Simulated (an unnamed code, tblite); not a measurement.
# NaTlO with GFN2-xTB from a Python script

These are simulated results from tblite 0.8.0, not measurements. The cell began as a database structure and was relaxed with r2SCAN in plane waves (unnamed code). It may be hypothetical. All runs are without spin polarisation.

Space group P6_3mc (No. 186), hexagonal; conventional cell a = 3.485 Å, c = 11.435 Å, 20.05 Å³ an atom. Na has 3 O at 2.29 Å; Tl has 3 O at 2.46 Å; O has 3 Na at 2.29 Å and 3 Tl at 2.46 Å.

tblite solves periodic systems at the zone centre alone, so the script builds a cluster of 3×3×1 conventional cells (54 atoms), which folds in a coarse mesh of k points.

run.py reads:

```python
import json
from ase import Atoms
from ase.build import make_supercell
from ase.units import Bohr, GPa, Hartree
from tblite.interface import Calculator

atoms = Atoms(['Na', 'Na', 'Tl', 'Tl', 'O', 'O'],
              cell=[[3.48504372, 0.0, 0.0], [-1.74252186, 3.0181364, 0.0], [0.0, 0.0, 11.43455559]],
              scaled_positions=[[0.666666667, 0.333333333, 0.894158198], [0.333333333, 0.666666667, 0.394158198], [0.333333333, 0.666666667, 0.115153318], [0.666666667, 0.333333333, 0.615153318], [0.0, 0.0, 0.990688484], [0.0, 0.0, 0.490688484]],
              pbc=True)
cluster = make_supercell(atoms, [[3, 0, 0], [0, 3, 0], [0, 0, 1]])
calc = Calculator('GFN2-xTB', cluster.numbers, cluster.positions / Bohr, lattice=cluster.cell[:] / Bohr, periodic=cluster.pbc)
calc.set('temperature', 0.02 / Hartree)
calc.set('max-iter', 150)
res = calc.singlepoint()
levels = res.get('orbital-energies') * Hartree
nv = round(res.get('orbital-occupations').sum() / 2)
cells = len(cluster) // len(atoms)
out = {'energy_per_cell': res.get('energy') * Hartree / cells, 'homo': levels[nv - 1], 'lumo': levels[nv],
       'stress': (-res.get('virial') * Hartree / cluster.get_volume() / GPa).tolist(), 'charges': res.get('charges')[:len(atoms)].tolist(), 'electrons': 2 * nv / cells}
json.dump(out, open('results.json', 'w'))
for key, value in out.items():
    print(key, value)
```

Command: `python run.py`.

What it printed:

```
------------------------------------------------------------
  cycle        total energy    energy error   density error
------------------------------------------------------------
      1     -100.4112205770  -1.0048020E+02   1.5731830E+00
      2     -44.67526673967   5.5735954E+01   7.0872686E-01
      3     -53.27660995665  -8.6013432E+00   5.7433737E-01
      4     -86.77498742025  -3.3498377E+01   7.7475098E-01
      5     -77.62603128829   9.1489561E+00   6.2305930E-01
      6     -89.53422939430  -1.1908198E+01   5.4722485E-01
      7      19.87954983781   1.0941378E+02   8.9322866E-01
      8      49.76194713681   2.9882397E+01   1.2288039E+00
      9      49.17848592008  -5.8346122E-01   1.2253239E+00
     10      47.44260842101  -1.7358775E+00   1.2208949E+00
     11      35.30896705301  -1.2133641E+01   1.2056480E+00
     12     -105.3870619289  -1.4069603E+02   6.4351353E-01
     13     -104.5602664182   8.2679551E-01   5.6649157E-01
     14     -104.2641482458   2.9611817E-01   5.4076777E-01
     15     -103.3670581119   8.9709013E-01   4.1650290E-01
     16     -105.3163895177  -1.9493314E+00   3.9108406E-01
     17     -106.0905588513  -7.7416933E-01   3.9049427E-01
     18     -105.6643574928   4.2620136E-01   4.1043301E-01
     19     -105.5168634741   1.4749402E-01   4.2439748E-01
     20     -106.7103806992  -1.1935172E+00   3.2847657E-01
     21     -107.3587648304  -6.4838413E-01   2.9475068E-01
     22     -107.7119949806  -3.5323015E-01   2.2922697E-01
     23     -107.6851892543   2.6805726E-02   2.0849629E-01
     24     -107.5796084895   1.0558076E-01   2.1117488E-01
     25     -107.5629551734   1.6653316E-02   2.1182597E-01
     26     -107.6134974331  -5.0542260E-02   2.1101325E-01
     27     -107.8686751779  -2.5517774E-01   1.7237473E-01
     28     -107.9169073236  -4.8232146E-02   1.2429900E-01
     29     -107.9208100692  -3.9027456E-03   5.1955066E-02
     30     -107.8956445247   2.5165545E-02   1.6833014E-02
     31     -107.8980878157  -2.4432911E-03   2.4460831E-02
     32     -107.9208804789  -2.2792663E-02   1.3542181E-02
     33     -107.9209966897  -1.1621076E-04   1.3863675E-02
     34     -107.9210512949  -5.4605257E-05   1.8367659E-02
     35     -107.9209617901   8.9504877E-05   2.1956650E-02
     36     -107.9209291899   3.2600171E-05   1.7195895E-02
     37     -107.9206839558   2.4523405E-04   1.4007745E-02
     38     -107.9208893877  -2.0543187E-04   1.2763649E-02
     39     -107.9207283211   1.6106662E-04   8.9512795E-03
     40     -107.9205291643   1.9915683E-04   5.6637522E-03
     41     -107.9203006494   2.2851491E-04   4.7410884E-03
     42     -107.9202661786   3.4470766E-05   2.8753338E-03
     43     -107.9202955690  -2.9390403E-05   2.4901952E-03
     44     -107.9203071837  -1.1614685E-05   2.4711552E-03
     45     -107.9202697401   3.7443585E-05   2.4329633E-03
     46     -107.9202269250   4.2815066E-05   2.4256577E-03
     47     -107.9202214175   5.5075079E-06   2.3470575E-03
     48     -107.9202629889  -4.1571393E-05   2.2730935E-03
     49     -107.9202653012  -2.3122648E-06   2.2701170E-03
     50     -107.9202588580   6.4431632E-06   2.2798830E-03
     51     -107.9203085785  -4.9720533E-05   2.3213875E-03
     52     -107.9204120035  -1.0342499E-04   2.2812043E-03
     53     -107.9205018289  -8.9825378E-05   2.0440296E-03
     54     -107.9206157079  -1.1387897E-04   1.7786247E-03
     55     -107.9207123213  -9.6613388E-05   1.5656037E-03
     56     -107.9207253867  -1.3065456E-05   1.5318540E-03
     57     -107.9207292440  -3.8572931E-06   1.5201701E-03
     58     -107.9207683024  -3.9058431E-05   1.4076791E-03
     59     -107.9208293953  -6.1092861E-05   1.2241621E-03
     60     -107.9208821689  -5.2773564E-05   1.0634548E-03
     61     -107.9208965269  -1.4358045E-05   1.0265324E-03
     62     -107.9208963817   1.4519530E-07   1.0178825E-03
     63     -107.9209287002  -3.2318472E-05   8.7311634E-04
     64     -107.9209852801  -5.6579879E-05   6.3240198E-04
     65     -107.9209905324  -5.2523294E-06   6.0475803E-04
     66     -107.9210028808  -1.2348351E-05   5.7815151E-04
     67     -107.9210424306  -3.9549896E-05   4.5628538E-04
     68     -107.9210489734  -6.5427896E-06   1.9016492E-04
     69     -107.9210492653  -2.9186330E-07   6.2849542E-05
     70     -107.9210494423  -1.7695605E-07   2.2121620E-05
     71     -107.9210494336   8.6760821E-09   2.2780675E-05
     72     -107.9210494332   3.5636560E-10   2.2839517E-05
     73     -107.9210493881   4.5123542E-08   5.1750530E-05
     74     -107.9210493519   3.6203218E-08   5.3704073E-05
     75     -107.9210494154  -6.3458330E-08   1.3142816E-05
------------------------------------------------------------

energy_per_cell -326.2979261995625
homo -10.290549689827428
lumo -9.411340232860182
stress [[-0.07803956882579328, -0.0005820281887221714, 5.410571631563899e-06], [-0.0005820281887222573, -0.07871168432632324, -6.0815452481474845e-06], [5.410571631630681e-06, -6.081545248132903e-06, -8.457878235808959]]
charges [0.8266497216751777, 0.826592294125774, -0.09628183753864783, -0.09662534798693811, -0.7303044124913902, -0.7300161202166038]
electrons 20.0
```

The cycle table is in hartree for the whole cluster, and the lines after it are in eV (the energy for one cell). The printed stress is in GPa and positive in compression, and the pressure is its mean diagonal.

GFN2-xTB gives a gap of 0.88 eV. On the same cell, plane-wave PBE (unnamed code, 12×12×2 k points and the special points) gives a gap of 0.97 eV and r2SCAN a gap of 1.35 eV; on shared hosts these took about 13 and 34 core-seconds on the 6-atom cell. Spin-orbit coupling, left out in all these runs, can cut or reorder the gap by tenths of an eV, up to about 1 eV with Pb or Bi. xTB was fitted to molecules, so gaps, charges and pressures of solids can be far off, and the gap also depends on the size of the cluster.

The same script was run on cells scaled at fixed shape and fractional coordinates:

```json
{"volume (Å³/atom)": "17.64", "energy (meV/atom)": "16.3", "pressure (GPa, positive in compression)": "5.41", "gap (eV)": "0.81"}
{"volume (Å³/atom)": "18.84", "energy (meV/atom)": "-7.1", "pressure (GPa, positive in compression)": "0.93", "gap (eV)": "0.84"}
{"volume (Å³/atom)": "20.05", "energy (meV/atom)": "0.0", "pressure (GPa, positive in compression)": "-2.87", "gap (eV)": "0.88"}
{"volume (Å³/atom)": "21.25", "energy (meV/atom)": "37.0", "pressure (GPa, positive in compression)": "-7.19", "gap (eV)": "0.95"}
{"volume (Å³/atom)": "22.45", "energy (meV/atom)": "130.6", "pressure (GPa, positive in compression)": "-23.44", "gap (eV)": "1.20"}
```

The pressure crosses zero near 19.1 Å³/atom, but the curve is too rough for a fit.

xTB was fitted mostly to molecules, and a small cluster samples few k points, so gaps, pressures and kinks along a curve can be far from a solid's.

Spin-orbit coupling is left out; in compounds of Pb, Bi, Tl or Hg it can lower a gap by up to about 1 eV, split its edges or invert the bands.
